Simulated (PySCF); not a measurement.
# SnSb: basis, grid and Hamiltonian

The method stays; parts of the set-up, such as the basis or the Hamiltonian, are changed.

Method: each script names its method and basis; program: PySCF 2.14.0.

2 further runs of the same task are left out: 2 that didn't finish.

**1. The starting structure**

SnSb: 2 atoms, charge 0, spin multiplicity 2.

Bond lengths: Sn1–Sb2 2.715 Å.

**2. The base run**

input.py reads:

```python
from pyscf import gto, dft

mol = gto.M(
    atom='Sn 0 0 0; Sb 0 0 2.715',
    basis='sto-3g',
    charge=0,
    spin=1,
    verbose=4,
)
mf = dft.UKS(mol, xc='mn15l')
mf.kernel()
mf.dip_moment()
print('orbital energies (hartree):', [e[max(0, n-3):n+3].round(4) for e, n in zip(mf.mo_energy, mol.nelec)])
```

Launch:

```console
$ OMP_NUM_THREADS=1 python input.py
```

The log of this run is left out.

Base result: E(SCF) = -12211.686281 Eh, 11 cycles, ⟨S²⟩ = 0.796, μ = 2.08 D.

No relativity is included for the heavy element. The bond length is a typed value, not an optimised one.

**3. X2c-svpall (X2C on)**

Edit 1 changes basis set: sto-3g → x2c-svpall; spin-free X2C: off → on.

Edit input.py of step 2 so:

```diff
@@ -4,3 +4,3 @@
     atom='Sn 0 0 0; Sb 0 0 2.715',
-    basis='sto-3g',
+    basis='x2c-svpall',
     charge=0,
@@ -10,2 +10,3 @@
 mf = dft.UKS(mol, xc='mn15l')
+mf = mf.sfx2c1e()
 mf.kernel()
```

Launch:

```console
$ OMP_NUM_THREADS=1 python input.py
```

The log of the run:

```text
PySCF version 2.14.0

[INPUT] verbose = 4
[INPUT] num. atoms = 2
[INPUT] num. electrons = 101
[INPUT] charge = 0
[INPUT] spin (= nelec alpha-beta = 2S) = 1
[INPUT] symmetry False subgroup None
[INPUT] Mole.unit = angstrom
[INPUT] Symbol           X                Y                Z      unit          X                Y                Z       unit  Magmom
[INPUT]  1 Sn     0.000000000000   0.000000000000   0.000000000000 AA    0.000000000000   0.000000000000   0.000000000000 Bohr   0.0
[INPUT]  2 Sb     0.000000000000   0.000000000000   2.715000000000 AA    0.000000000000   0.000000000000   5.130606428194 Bohr   0.0

nuclear repulsion = 497.017269924862
number of shells = 6
number of NR pGTOs = 210
number of NR cGTOs = 72
basis = x2c-svpall
ecp = {}

******** <class 'pyscf.x2c.sfx2c1e.sfX2C1eUKS'> ********
method = sfX2C1eUKS
initial guess = minao
damping factor = 0
level_shift factor = 0
DIIS = <class 'pyscf.scf.diis.CDIIS'>
diis_start_cycle = 1
diis_space = 8
diis_damp = 0
SCF conv_tol = 1e-09
SCF conv_tol_grad = None
SCF max_cycles = 50
direct_scf = True
direct_scf_tol = 1e-13
number electrons alpha = 51  beta = 50
XC library pyscf.dft.libxc version 7.0.0
    S. Lehtola, C. Steigemann, M. J.T. Oliveira, and M. A.L. Marques.,  SoftwareX 7, 1–5 (2018)
XC functionals = mn15l
    H. S. Yu, X. He, and D. G. Truhlar.,  J. Chem. Theory Comput. 12, 1280-1293 (2016)
    H. S. Yu, X. He, and D. G. Truhlar.,  J. Chem. Theory Comput. 12, 1280-1293 (2016)
radial grids:
    Treutler-Ahlrichs [JCP 102, 346 (1995); DOI:10.1063/1.469408] (M4) radial grids

becke partition: Becke, JCP 88, 2547 (1988); DOI:10.1063/1.454033
pruning grids: <function nwchem_prune>
grids dens level: 3
symmetrized grids: False
atomic radii adjust function: <function treutler_atomic_radii_adjust>
small_rho_cutoff = 0

******** <class 'pyscf.x2c.sfx2c1e.SpinFreeX2CHelper'> ********
approx = 1e
xuncontract = 1
Set gradient conv threshold to 3.16228e-05
tot grids = 43920
init E= -12663.1017902836
[... the frontier-level lines of each cycle are left out ...]

cycle= 1 E= -12663.2595306234  delta_E= -0.158  |g|= 0.0847  |ddm|= 1.38
cycle= 2 E= -12663.1334024902  delta_E= 0.126  |g|= 0.326  |ddm|= 0.803
cycle= 3 E= -12663.2661118155  delta_E= -0.133  |g|= 0.0352  |ddm|= 0.707
cycle= 4 E= -12663.2673693938  delta_E= -0.00126  |g|= 0.00504  |ddm|= 0.0763
cycle= 5 E= -12663.2674521521  delta_E= -8.28e-05  |g|= 0.00228  |ddm|= 0.0299
cycle= 6 E= -12663.2675032423  delta_E= -5.11e-05  |g|= 0.00167  |ddm|= 0.026
cycle= 7 E= -12663.2675486723  delta_E= -4.54e-05  |g|= 0.00102  |ddm|= 0.037
cycle= 8 E= -12663.2675611044  delta_E= -1.24e-05  |g|= 0.000213  |ddm|= 0.0288
cycle= 9 E= -12663.2675612042  delta_E= -9.98e-08  |g|= 7.16e-05  |ddm|= 0.00191
cycle= 10 E= -12663.267561212  delta_E= -7.82e-09  |g|= 1.6e-05  |ddm|= 0.000294
cycle= 11 E= -12663.2675612124  delta_E= -3.86e-10  |g|= 2.62e-06  |ddm|= 5.84e-05
Extra cycle  E= -12663.2675612122  delta_E= 1.49e-10  |g|= 1.1e-05  |ddm|= 2.85e-05
converged SCF energy = -12663.2675612122  <S^2> = 0.7941105  2S+1 = 2.0436345
Dipole moment(X, Y, Z, Debye): -0.00000,  0.00000, -0.61604
orbital energies (hartree): [array([-0.2065, -0.1964, -0.1828, -0.1212, -0.0976,  0.0026]), array([-0.3577, -0.1866, -0.1707, -0.159 , -0.0962, -0.0865])]
```

Wall time 20 s (1 thread of Arm Neoverse N1, shared host); peak memory 0.3 GiB.

Result: E(SCF) = -12663.267561 Eh, 11 cycles, ⟨S²⟩ = 0.794, μ = 0.62 D.

**4. Crenbl (core potential on)**

Edit 2 changes basis set: sto-3g → crenbl; core potential: off → on. The core potential changes with it: totals don't compare.

Edit input.py of step 2 so:

```diff
@@ -4,3 +4,4 @@
     atom='Sn 0 0 0; Sb 0 0 2.715',
-    basis='sto-3g',
+    basis='crenbl',
+    ecp={'Sn': 'crenbl', 'Sb': 'crenbl'},
     charge=0,
```

Launch:

```console
$ OMP_NUM_THREADS=1 python input.py
```

The log of the run:

```text
[... 4 set-up lines left out, the same as in an earlier log ...]
[INPUT] num. electrons = 29
[... 8 set-up lines left out, the same as in an earlier log ...]
nuclear repulsion = 40.9308339938122
number of shells = 20
number of NR pGTOs = 64
number of NR cGTOs = 64
basis = crenbl
ecp = {'Sn': 'crenbl', 'Sb': 'crenbl'}
[... 1 set-up line left out, the same as in an earlier log ...]
******** <class 'pyscf.dft.uks.UKS'> ********
method = UKS
[... 12 set-up lines left out, the same as in an earlier log ...]
number electrons alpha = 15  beta = 14
[... 16 set-up lines left out, the same as in an earlier log ...]
init E= -140.893884522449
[... the frontier-level lines of each cycle are left out ...]

cycle= 1 E= -148.609851680481  delta_E= -7.72  |g|= 1.88  |ddm|= 5.64
cycle= 2 E= -147.633096185178  delta_E= 0.977  |g|= 1.63  |ddm|= 24.4
cycle= 3 E= -148.433025763977  delta_E= -0.8  |g|= 0.988  |ddm|= 14.3
cycle= 4 E= -149.740469884559  delta_E= -1.31  |g|= 0.125  |ddm|= 6.18
cycle= 5 E= -149.676587218511  delta_E= 0.0639  |g|= 0.255  |ddm|= 1.13
cycle= 6 E= -149.759171431775  delta_E= -0.0826  |g|= 0.047  |ddm|= 0.458
cycle= 7 E= -149.75812140996  delta_E= 0.00105  |g|= 0.0463  |ddm|= 0.173
cycle= 8 E= -149.760972434537  delta_E= -0.00285  |g|= 0.00517  |ddm|= 0.112
cycle= 9 E= -149.76105473745  delta_E= -8.23e-05  |g|= 0.0029  |ddm|= 0.0263
cycle= 10 E= -149.761105890967  delta_E= -5.12e-05  |g|= 0.00225  |ddm|= 0.0259
cycle= 11 E= -149.761166449007  delta_E= -6.06e-05  |g|= 0.00124  |ddm|= 0.0522
cycle= 12 E= -149.761174734986  delta_E= -8.29e-06  |g|= 0.000423  |ddm|= 0.0214
cycle= 13 E= -149.761175084384  delta_E= -3.49e-07  |g|= 4.62e-05  |ddm|= 0.00399
cycle= 14 E= -149.761175088393  delta_E= -4.01e-09  |g|= 1.68e-05  |ddm|= 0.000413
cycle= 15 E= -149.761175089204  delta_E= -8.11e-10  |g|= 4.63e-06  |ddm|= 0.000179
Extra cycle  E= -149.761175089183  delta_E= 2.1e-11  |g|= 7.07e-06  |ddm|= 5.85e-05
converged SCF energy = -149.761175089183  <S^2> = 0.80540657  2S+1 = 2.0546597
Dipole moment(X, Y, Z, Debye):  0.00000,  0.00000, -1.19449
orbital energies (hartree): [array([-0.2039, -0.1901, -0.1799, -0.1178, -0.0936, -0.0113]), array([-0.3729, -0.1794, -0.1673, -0.1556, -0.0928, -0.0819])]
```

Run time: 13 s. Hardware: 1 thread of Arm Neoverse N1, shared host.

Result: E(SCF) = -149.761175 Eh, 15 cycles, ⟨S²⟩ = 0.805, μ = 1.19 D.

**5. Cartesian functions on**

Edit 3 changes Cartesian functions: off → on.

Edit input.py of step 2 so:

```diff
@@ -7,2 +7,3 @@
     spin=1,
+    cart=True,
     verbose=4,
```

Launch:

```console
$ OMP_NUM_THREADS=1 python input.py
```

The log of the run:

```text
[... 9 set-up lines left out, the same as in an earlier log ...]
[INPUT] Cartesian GTO integrals (6d 10f)
[... 5 set-up lines left out, the same as in an earlier log ...]
number of shells = 22
number of NR pGTOs = 174
number of NR cGTOs = 58
basis = sto-3g
[... 33 set-up lines left out, the same as in an earlier log ...]
init E= -12178.6870210725
[... the frontier-level lines of each cycle are left out ...]

cycle= 1 E= -12218.3779109789  delta_E= -39.7  |g|= 0.322  |ddm|= 23.3
cycle= 2 E= -12217.3374953186  delta_E= 1.04  |g|= 0.802  |ddm|= 2.75
cycle= 3 E= -12218.360330398  delta_E= -1.02  |g|= 0.198  |ddm|= 2.82
cycle= 4 E= -12218.4153887884  delta_E= -0.0551  |g|= 0.107  |ddm|= 0.931
cycle= 5 E= -12218.428647471  delta_E= -0.0133  |g|= 0.0386  |ddm|= 0.19
cycle= 6 E= -12218.4306987572  delta_E= -0.00205  |g|= 0.00511  |ddm|= 0.0965
cycle= 7 E= -12218.4307557321  delta_E= -5.7e-05  |g|= 0.0011  |ddm|= 0.0243
cycle= 8 E= -12218.4307764988  delta_E= -2.08e-05  |g|= 0.000817  |ddm|= 0.032
cycle= 9 E= -12218.4307821387  delta_E= -5.64e-06  |g|= 7.23e-05  |ddm|= 0.0232
cycle= 10 E= -12218.4307821631  delta_E= -2.44e-08  |g|= 2.62e-05  |ddm|= 0.00132
cycle= 11 E= -12218.4307821644  delta_E= -1.36e-09  |g|= 3.3e-06  |ddm|= 0.00022
cycle= 12 E= -12218.4307821644  delta_E= -2.36e-11  |g|= 5.32e-07  |ddm|= 4.76e-05
Extra cycle  E= -12218.4307821645  delta_E= -2.73e-11  |g|= 5.52e-07  |ddm|= 4.13e-05
converged SCF energy = -12218.4307821645  <S^2> = 0.79571432  2S+1 = 2.0452035
Dipole moment(X, Y, Z, Debye):  0.00000, -0.00000, -2.07705
orbital energies (hartree): [array([-0.0751, -0.0664, -0.0589,  0.0303,  0.048 ,  0.2314]), array([-0.1687, -0.0554, -0.0403, -0.0266,  0.0523,  0.0664])]
```

Wall time 11 s (1 thread of Arm Neoverse N1, shared host).

Result: E(SCF) = -12218.430782 Eh, 12 cycles, ⟨S²⟩ = 0.796, μ = 2.08 D.

**6. Integration grid (20, 50)**

Edit 4 changes integration grid: default → (20, 50).

Edit input.py of step 2 so:

```diff
@@ -10,2 +10,3 @@
 mf = dft.UKS(mol, xc='mn15l')
+mf.grids.atom_grid = (20, 50)
 mf.kernel()
```

Launch:

```console
$ OMP_NUM_THREADS=1 python input.py
```

The log of the run:

```text
[... 15 set-up lines left out, the same as in an earlier log ...]
number of NR pGTOs = 162
number of NR cGTOs = 54
[... 31 set-up lines left out, the same as in an earlier log ...]
User specified grid scheme (20, 50)
[... 2 set-up lines left out, the same as in an earlier log ...]
tot grids = 2528
init E= -12179.2482398468
[... the frontier-level lines of each cycle are left out ...]

cycle= 1 E= -12213.5090847837  delta_E= -34.3  |g|= 0.23  |ddm|= 1.77
cycle= 2 E= -12212.5867920037  delta_E= 0.922  |g|= 0.798  |ddm|= 2.51
cycle= 3 E= -12213.5465664852  delta_E= -0.96  |g|= 0.0795  |ddm|= 2.41
cycle= 4 E= -12213.5541340654  delta_E= -0.00757  |g|= 0.0465  |ddm|= 0.376
cycle= 5 E= -12213.5577359161  delta_E= -0.0036  |g|= 0.0111  |ddm|= 0.139
cycle= 6 E= -12213.5590039339  delta_E= -0.00127  |g|= 0.0108  |ddm|= 0.14
cycle= 7 E= -12213.5610388561  delta_E= -0.00203  |g|= 0.0105  |ddm|= 0.265
cycle= 8 E= -12213.5618879315  delta_E= -0.000849  |g|= 0.00168  |ddm|= 0.24
cycle= 9 E= -12213.5618867563  delta_E= 1.18e-06  |g|= 0.00104  |ddm|= 0.0158
cycle= 10 E= -12213.5618746576  delta_E= 1.21e-05  |g|= 0.00133  |ddm|= 0.0655
cycle= 11 E= -12213.5619008215  delta_E= -2.62e-05  |g|= 0.00054  |ddm|= 0.0267
cycle= 12 E= -12213.5619014012  delta_E= -5.8e-07  |g|= 0.000523  |ddm|= 0.00127
cycle= 13 E= -12213.5618380201  delta_E= 6.34e-05  |g|= 0.0013  |ddm|= 0.257
cycle= 14 E= -12213.5618884319  delta_E= -5.04e-05  |g|= 0.000544  |ddm|= 0.21
cycle= 15 E= -12213.5617601887  delta_E= 0.000128  |g|= 0.00528  |ddm|= 0.582
cycle= 16 E= -12213.5617606039  delta_E= -4.15e-07  |g|= 0.00526  |ddm|= 0.00945
cycle= 17 E= -12213.5617879607  delta_E= -2.74e-05  |g|= 0.00382  |ddm|= 0.0777
cycle= 18 E= -12213.5617734136  delta_E= 1.45e-05  |g|= 0.00461  |ddm|= 0.0257
cycle= 19 E= -12213.5618098406  delta_E= -3.64e-05  |g|= 0.00217  |ddm|= 0.0161
cycle= 20 E= -12213.5618197691  delta_E= -9.93e-06  |g|= 0.00022  |ddm|= 0.0318
cycle= 21 E= -12213.561819854  delta_E= -8.49e-08  |g|= 5.31e-05  |ddm|= 0.00863
cycle= 22 E= -12213.5618198592  delta_E= -5.24e-09  |g|= 2.47e-06  |ddm|= 0.00164
cycle= 23 E= -12213.5618198592  delta_E= 1.82e-11  |g|= 1.98e-07  |ddm|= 0.000206
Extra cycle  E= -12213.5618198592  delta_E= 7.28e-12  |g|= 4.76e-07  |ddm|= 4.57e-06
converged SCF energy = -12213.5618198592  <S^2> = 1.1939542  2S+1 = 2.4032929
Dipole moment(X, Y, Z, Debye): -0.00000,  0.00000, -1.38484
orbital energies (hartree): [array([-0.0963, -0.0821, -0.0648,  0.0418,  0.0636,  0.2333]), array([-0.1649, -0.0587, -0.0485, -0.0246,  0.0578,  0.0739])]
```

Wall time 2.9 s (1 thread of Arm Neoverse N1, shared host).

The integration grid ((20, 50)) was meant as a poor choice, so the numbers below may not describe SnSb as the base run means it. Outcome: E(SCF) = -12213.561820 Eh (-51.0360 eV from the base), ⟨S²⟩ = 1.194, μ = 1.38 D.

⟨S²⟩ = 1.19 against 0.75 for a pure state: the determinant is spin-contaminated.

**7. Integration grid 5**

Edit 5 changes integration grid: default → 5.

Edit input.py of step 2 so:

```diff
@@ -10,2 +10,3 @@
 mf = dft.UKS(mol, xc='mn15l')
+mf.grids.level = 5
 mf.kernel()
```

Launch:

```console
$ OMP_NUM_THREADS=1 python input.py
```

The log of the run:

```text
[... 45 set-up lines left out, the same as in an earlier log ...]
grids dens level: 5
[... 4 set-up lines left out, the same as in an earlier log ...]
tot grids = 94008
init E= -12177.4137627421
[... the frontier-level lines of each cycle are left out ...]

cycle= 1 E= -12211.633033867  delta_E= -34.2  |g|= 0.239  |ddm|= 1.77
cycle= 2 E= -12210.5902324046  delta_E= 1.04  |g|= 0.803  |ddm|= 2.65
cycle= 3 E= -12211.6732383239  delta_E= -1.08  |g|= 0.0919  |ddm|= 2.54
cycle= 4 E= -12211.6842368302  delta_E= -0.011  |g|= 0.0374  |ddm|= 0.375
cycle= 5 E= -12211.6861793932  delta_E= -0.00194  |g|= 0.00413  |ddm|= 0.095
cycle= 6 E= -12211.6862408597  delta_E= -6.15e-05  |g|= 0.00124  |ddm|= 0.0299
cycle= 7 E= -12211.6862765249  delta_E= -3.57e-05  |g|= 0.00075  |ddm|= 0.0406
cycle= 8 E= -12211.6862855915  delta_E= -9.07e-06  |g|= 0.00037  |ddm|= 0.0333
cycle= 9 E= -12211.6862857934  delta_E= -2.02e-07  |g|= 6.08e-05  |ddm|= 0.00195
cycle= 10 E= -12211.6862857998  delta_E= -6.37e-09  |g|= 2.3e-06  |ddm|= 0.000425
cycle= 11 E= -12211.6862857998  delta_E= -1.82e-12  |g|= 3.29e-07  |ddm|= 1.77e-05
Extra cycle  E= -12211.6862857998  delta_E= -3.64e-12  |g|= 1.31e-06  |ddm|= 1.06e-05
converged SCF energy = -12211.6862857998  <S^2> = 0.79556336  2S+1 = 2.0450559
Dipole moment(X, Y, Z, Debye): -0.00000,  0.00000, -2.07586
orbital energies (hartree): [array([-0.0756, -0.0657, -0.0593,  0.03  ,  0.0477,  0.2317]), array([-0.1635, -0.0548, -0.0407, -0.027 ,  0.052 ,  0.0662])]
```

It took 18 s on 1 thread of Arm Neoverse N1, shared host; peak memory 0.31 GiB.

This run: E(SCF) = -12211.686286 Eh (-0.0001 eV from the base), 11 cycles, ⟨S²⟩ = 0.796, μ = 2.08 D.

**8. Comparison**

```
                                    run  E(SCF) (hartree)  from base (eV)  cycles  gap, α spin (eV)  SCF dipole (D)  functions
                                   base     -12211.686281               0      11              2.43            2.08         54
                    x2c-svpall (X2C on)     -12663.267561  not comparable      11              1.68            0.62         72
             crenbl (core potential on)       -149.761175  not comparable      15              1.69            1.19         64
                 Cartesian functions on     -12218.430782       -183.5272      12              2.43            2.08         58
integration grid (20, 50) (poor choice)     -12213.561820        -51.0360      23              2.90            1.38         54
                     integration grid 5     -12211.686286         -0.0001      11              2.43            2.08         54
```

Wall time on 1 thread of Arm Neoverse N1, shared host, start-up included: base 9.9 s; x2c-svpall (X2C on) 20 s; crenbl (core potential on) 13 s; Cartesian functions on 11 s; integration grid (20, 50) (poor choice) 2.9 s; integration grid 5 18 s.

The largest comparable shift of the SCF energy, -183.527 eV, comes with the run “Cartesian functions on”. Rows marked «poor choice» come from settings spoiled on purpose.
